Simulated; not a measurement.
# C2H6ClHfIO2: a spread of methods and bases, part 2 of 2

Gaussian basis; the settings change from run to run.

## Step 6: r2SCAN/ANO-RCC-VTZP

Set apart from the defaults: charge +1, multiplicity 2, D4 dispersion, relativity set to none, high accuracy.

Input file in.yaml:

```yaml
crystal:
  periodic: [false, false, false]
  atoms:
    - {symbol: C, position_ang: [0.032895, -2.343345, 1.342765]}
    - {symbol: O, position_ang: [-0.574177, -1.266477, 0.702366]}
    - {symbol: Hf, position_ang: [-1.240018, 0.252479, -0.199521]}
    - {symbol: Cl, position_ang: [-2.496787, -0.459019, -2.066352]}
    - {symbol: I, position_ang: [-2.743074, 1.720943, 1.559437]}
    - {symbol: O, position_ang: [0.194507, 1.321957, -0.801363]}
    - {symbol: C, position_ang: [1.330406, 2.025784, -1.192337]}
    - {symbol: H, position_ang: [1.121807, -2.272154, 1.264443]}
    - {symbol: H, position_ang: [-0.243640, -2.352648, 2.400876]}
    - {symbol: H, position_ang: [-0.292174, -3.282721, 0.886716]}
    - {symbol: H, position_ang: [1.271484, 3.057569, -0.834415]}
    - {symbol: H, position_ang: [2.230672, 1.561095, -0.779371]}
    - {symbol: H, position_ang: [1.408110, 2.036547, -2.283243]}
basis:
  gaussian: {orbitals: ANO-RCC-VTZP}
total_charge: 1
magnetization: {spin_polarized: true, initial_magnetization: 1}
hamiltonian: {xc: {name: r2SCAN}, dispersion: d4, pseudopotentials: {relativity: none}}
accuracy: high
output: {forces: true}
```

Command:

```sh
$ dft run in.yaml --threads 2 --pin off --events-out ev --progress --plain --max-ram 20480MiB --backend cuda --devices 0, --max-vram 18GiB
```

The log of the run (excerpt; [...] marks lines left out):

```text
Functional definition: r2SCAN
  name "r2SCAN"
  cite "Furness, Kaplan, Ning, Perdew & Sun, J. Phys. Chem. Lett. 11, 8208 (2020) doi:10.1021/acs.jpclett.0c02405"
  cite "Furness, Kaplan, Ning, Perdew & Sun, J. Phys. Chem. Lett. 11, 9248 (2020) doi:10.1021/acs.jpclett.0c03077"
  parent r2scan
[...]
7709 factors; integrals over basis functions are off by at most 5.7e-9 eV
[...]
mean field -548350.92497322 eV, -20151.5248071592 hartree, gradient 6.3e-8 eV, S^2 0.759924; 8 other end points of the search recorded, 0 dependent functions left out
[...]
reference -548350.92505986 eV, -20151.5248103432 hartree; 88, 87 occupied and 322, 323 virtual orbitals, 7709 factors
WARN: the results are in doubt because the basis set is contracted for relativity, which is off
Total energy: -548351.00590086 eV, -20151.5277811952 hartree
Atom 0 at     0.032895    -2.343345     1.342765 Å, force   -20.765264    39.921370   -23.332677 eV/Å
[...]
Atom 3 at    -2.496787    -0.459019    -2.066352 Å, force     5.458541     2.500140     7.136683 eV/Å
Atom 4 at    -2.743074     1.720943     1.559437 Å, force    11.101557   -10.152314   -11.807458 eV/Å
Atom 5 at     0.194507     1.321957    -0.801363 Å, force    21.811401    16.574969    -9.955663 eV/Å
Atom 6 at     1.330406     2.025784    -1.192337 Å, force   -40.528237   -26.428325    15.205917 eV/Å
Atom 7 at     1.121807    -2.272154     1.264443 Å, force    -1.439176    -2.606760     1.530818 eV/Å
Atom 8 at    -0.243640    -2.352648     2.400876 Å, force     1.875774    -2.277800    -0.954310 eV/Å
Atom 9 at    -0.292174    -3.282721     0.886716 Å, force     2.129892    -0.075488     2.290172 eV/Å
Atom 10 at     1.271484     3.057569    -0.834415 Å, force     2.637599    -0.841188    -1.444642 eV/Å
Atom 11 at     2.230672     1.561095    -0.779371 Å, force     0.231883     2.701578    -2.004767 eV/Å
Atom 12 at     1.408110     2.036547    -2.283243 Å, force     2.185587     1.509740     1.679621 eV/Å
Dipole moment:     1.253345    -0.438088    -0.113191 e Å
In doubt: the basis set is contracted for relativity, which is off
```

Run time: 3 min. Hardware: 1 × H100 (card shared with other runs) with 2 threads of AMD EPYC 7R13, shared host; peak host memory 3.1 GiB.

Largest force 50.717 eV/Å, ⟨S²⟩ 0.760. The log holds a warning on this run.

## Step 7: rPW86-PBE/def2-SVPD

Changes to in.yaml since step 6:

```diff
@@ -17,7 +17,4 @@
 basis:
-  gaussian: {orbitals: ANO-RCC-VTZP}
-total_charge: 1
-magnetization: {spin_polarized: true, initial_magnetization: 1}
-hamiltonian: {xc: {name: r2SCAN}, dispersion: d4, pseudopotentials: {relativity: none}}
-accuracy: high
+  gaussian: {orbitals: def2-SVPD}
+hamiltonian: {xc: {name: rPW86-PBE}}
 output: {forces: true}
```

Command:

```sh
$ dft run in.yaml --threads 2 --pin off --events-out ev --progress --plain --max-ram 20480MiB --backend cpu
```

The log of the run (excerpt; [...] marks lines left out):

```text
Functional definition: rPW86-PBE
  name "rPW86-PBE"
  cite "Murray, Lee & Langreth, J. Chem. Theory Comput. 5, 2754 (2009) doi:10.1021/ct900365q"
  cite "Perdew, Burke & Ernzerhof, Phys. Rev. Lett. 77, 3865 (1996) doi:10.1103/PhysRevLett.77.3865"
  parent pbe
[...]
2069 factors; their error is unknown
[...]
mean field -28227.93580103 eV, -1037.3575071057 hartree, gradient 6.7e-5 eV, S^2 0.000000; 0 other end points of the search recorded, 0 dependent functions left out
[...]
reference -28227.93596598 eV, -1037.3575131677 hartree; 44, 44 occupied and 187, 187 virtual orbitals, 2069 factors
Total energy: -28227.93596598 eV, -1037.3575131677 hartree
Atom 0 at     0.032895    -2.343345     1.342765 Å, force     0.116461    -0.192296     0.107604 eV/Å
Atom 1 at    -0.574177    -1.266477     0.702366 Å, force     0.090024    -0.371610     0.232771 eV/Å
[...]
Atom 3 at    -2.496787    -0.459019    -2.066352 Å, force    -0.354994    -0.205810    -0.535383 eV/Å
Atom 4 at    -2.743074     1.720943     1.559437 Å, force    -0.241584     0.242577     0.294099 eV/Å
Atom 5 at     0.194507     1.321957    -0.801363 Å, force     0.291744     0.302336    -0.161193 eV/Å
Atom 6 at     1.330406     2.025784    -1.192337 Å, force     0.206591     0.115411    -0.070067 eV/Å
Atom 7 at     1.121807    -2.272154     1.264443 Å, force     0.442160     0.009002    -0.019397 eV/Å
Atom 8 at    -0.243640    -2.352648     2.400876 Å, force    -0.102140    -0.022645     0.434291 eV/Å
Atom 9 at    -0.292174    -3.282721     0.886716 Å, force    -0.119807    -0.395160    -0.169461 eV/Å
Atom 10 at     1.271484     3.057569    -0.834415 Å, force    -0.004509     0.424788     0.135723 eV/Å
Atom 11 at     2.230672     1.561095    -0.779371 Å, force     0.377043    -0.170821     0.154630 eV/Å
Atom 12 at     1.408110     2.036547    -2.283243 Å, force     0.051155     0.019692    -0.441124 eV/Å
Dipole moment:     0.827351    -0.182012     0.109509 e Å
```

It took 17 s on 2 threads of AMD EPYC 7R13, shared host.

Largest force 0.792 eV/Å, dipole 4.10 D.

## Step 8: PBE-QIDH/def2-mTZVPP

Options: atoms shaken by 0.03 Å, the search for lower states set to off.

Input file in.yaml:

```yaml
crystal:
  periodic: [false, false, false]
  atoms:
    - {symbol: C, position_ang: [0.065099, -2.314454, 1.355594]}
    - {symbol: O, position_ang: [-0.587444, -1.301776, 0.749996]}
    - {symbol: Hf, position_ang: [-1.118016, 0.303279, -0.161816]}
    - {symbol: Cl, position_ang: [-2.489643, -0.485347, -2.012629]}
    - {symbol: I, position_ang: [-2.717003, 1.724925, 1.584705]}
    - {symbol: O, position_ang: [0.205443, 1.250723, -0.791259]}
    - {symbol: C, position_ang: [1.355830, 2.036646, -1.188615]}
    - {symbol: H, position_ang: [1.074846, -2.259373, 1.285280]}
    - {symbol: H, position_ang: [-0.252890, -2.326586, 2.385531]}
    - {symbol: H, position_ang: [-0.285766, -3.332280, 0.891618]}
    - {symbol: H, position_ang: [1.240645, 3.107049, -0.842475]}
    - {symbol: H, position_ang: [2.217152, 1.540934, -0.782189]}
    - {symbol: H, position_ang: [1.427291, 2.074935, -2.260111]}
basis:
  gaussian: {orbitals: def2-mTZVPP}
hamiltonian: {xc: {name: PBE-QIDH}}
scf: {lower_state_search: off}
output: {forces: true}
```

Same command.

The log of the run (excerpt; [...] marks lines left out):

```text
Functional definition: PBE-QIDH
  name "PBE-QIDH"
  cite "Brémond, Sancho-García, Pérez-Jiménez & Adamo, J. Chem. Phys. 141, 031101 (2014) doi:10.1063/1.4890314"
  cite "Perdew, Burke & Ernzerhof, Phys. Rev. Lett. 77, 3865 (1996) doi:10.1103/PhysRevLett.77.3865"
[...]
2047 factors; integrals over basis functions are off by at most 1.3e-3 eV
[...]
mean field -28163.64950005 eV, -1034.9950291196 hartree, gradient 3.1e-6 eV, S^2 0.000000; 0 other end points of the search recorded, 0 dependent functions left out
13 core orbitals not correlated: weight in the atoms' cores, before any rotation towards them, 1.000 or more for the frozen orbitals, at most 0.000 for the correlated occupied ones
reference -28163.64951459 eV, -1034.9950296539 hartree; 31, 31 occupied and 171, 171 virtual orbitals, 2047 factors
second order -39.55175416 eV of doubles, -0.00000000 eV of singles
[...]
Atom 4 at    -2.717003     1.724925     1.584705 Å, force     0.098799     0.141903     0.014537 eV/Å
Atom 5 at     0.205443     1.250723    -0.791259 Å, force     5.712106     4.275188    -2.540835 eV/Å
Atom 6 at     1.355830     2.036646    -1.188615 Å, force    -1.343018     0.654467     0.714182 eV/Å
Atom 7 at     1.074846    -2.259373     1.285280 Å, force     3.170495     0.293941    -0.254547 eV/Å
Atom 8 at    -0.252890    -2.326586     2.385531 Å, force     0.195507    -0.240396     0.535947 eV/Å
Atom 9 at    -0.285766    -3.332280     0.891618 Å, force     0.765212     1.784803     0.842820 eV/Å
Atom 10 at     1.240645     3.107049    -0.842475 Å, force     0.139260    -1.492003    -0.056592 eV/Å
Atom 11 at     2.217152     1.540934    -0.782189 Å, force     0.421958     0.151448     0.223017 eV/Å
Atom 12 at     1.427291     2.074935    -2.260111 Å, force    -0.133876    -0.257476    -0.428684 eV/Å
Dipole moment:     1.219272     0.116491     0.011721 e Å
Checks for a lower state left out: starts, cluster_reference, orbital_swaps, neighbouring_geometries, increment
```

Wall time 42 s (2 threads of AMD EPYC 7R13, shared host); peak memory 0.87 GiB.

Largest force 7.574 eV/Å, dipole 5.88 D.

## Step 9: The runs in one table

```
               level  charge  multiplicity               geometry  functions  energy (eV)   time
   RPBE/x2c-TZVPPall       0             1  relaxed, point charge        407  -622841.869  5.5 s
r2SCAN0/ANO-RCC-VTZP       0             1                 shaken        410  -622798.326   11 s
        B97/def2-SVP       0             1                relaxed        162   -28192.210   15 s
     PBEsol/def2-SVP      -1             2   shaken, point charge        162   -28130.933   51 s
 r2SCAN/ANO-RCC-VTZP       1             2                relaxed        410  -548351.006  3 min
 rPW86-PBE/def2-SVPD       0             1                relaxed        231   -28227.936   17 s
PBE-QIDH/def2-mTZVPP       0             1                 shaken        215   -28176.833   42 s
```

## Step 10: Outcome

The summary covers parts 1 to 2.

| quantity | value |
| --- | --- |
| runs | 7 |
| quickest | RPBE/x2c-TZVPPall, 5.5 s |
| slowest | r2SCAN/ANO-RCC-VTZP, 3 min |
| spread of total energies, same state and geometry | 35.7 eV |
| dipole, same state and geometry | 4.10 to 4.35 D |

**Reading.** r2SCAN/ANO-RCC-VTZP took 32 times as long as RPBE/x2c-TZVPPall. The jobs differ in tasks and options as well as level. At the PBE0-D4/def2-TZVP geometry and in the same state, runs without warnings or point charges leave forces up to 0.79 eV/Å (rPW86-PBE/def2-SVPD), against 7.6 eV/Å where the atoms were moved.
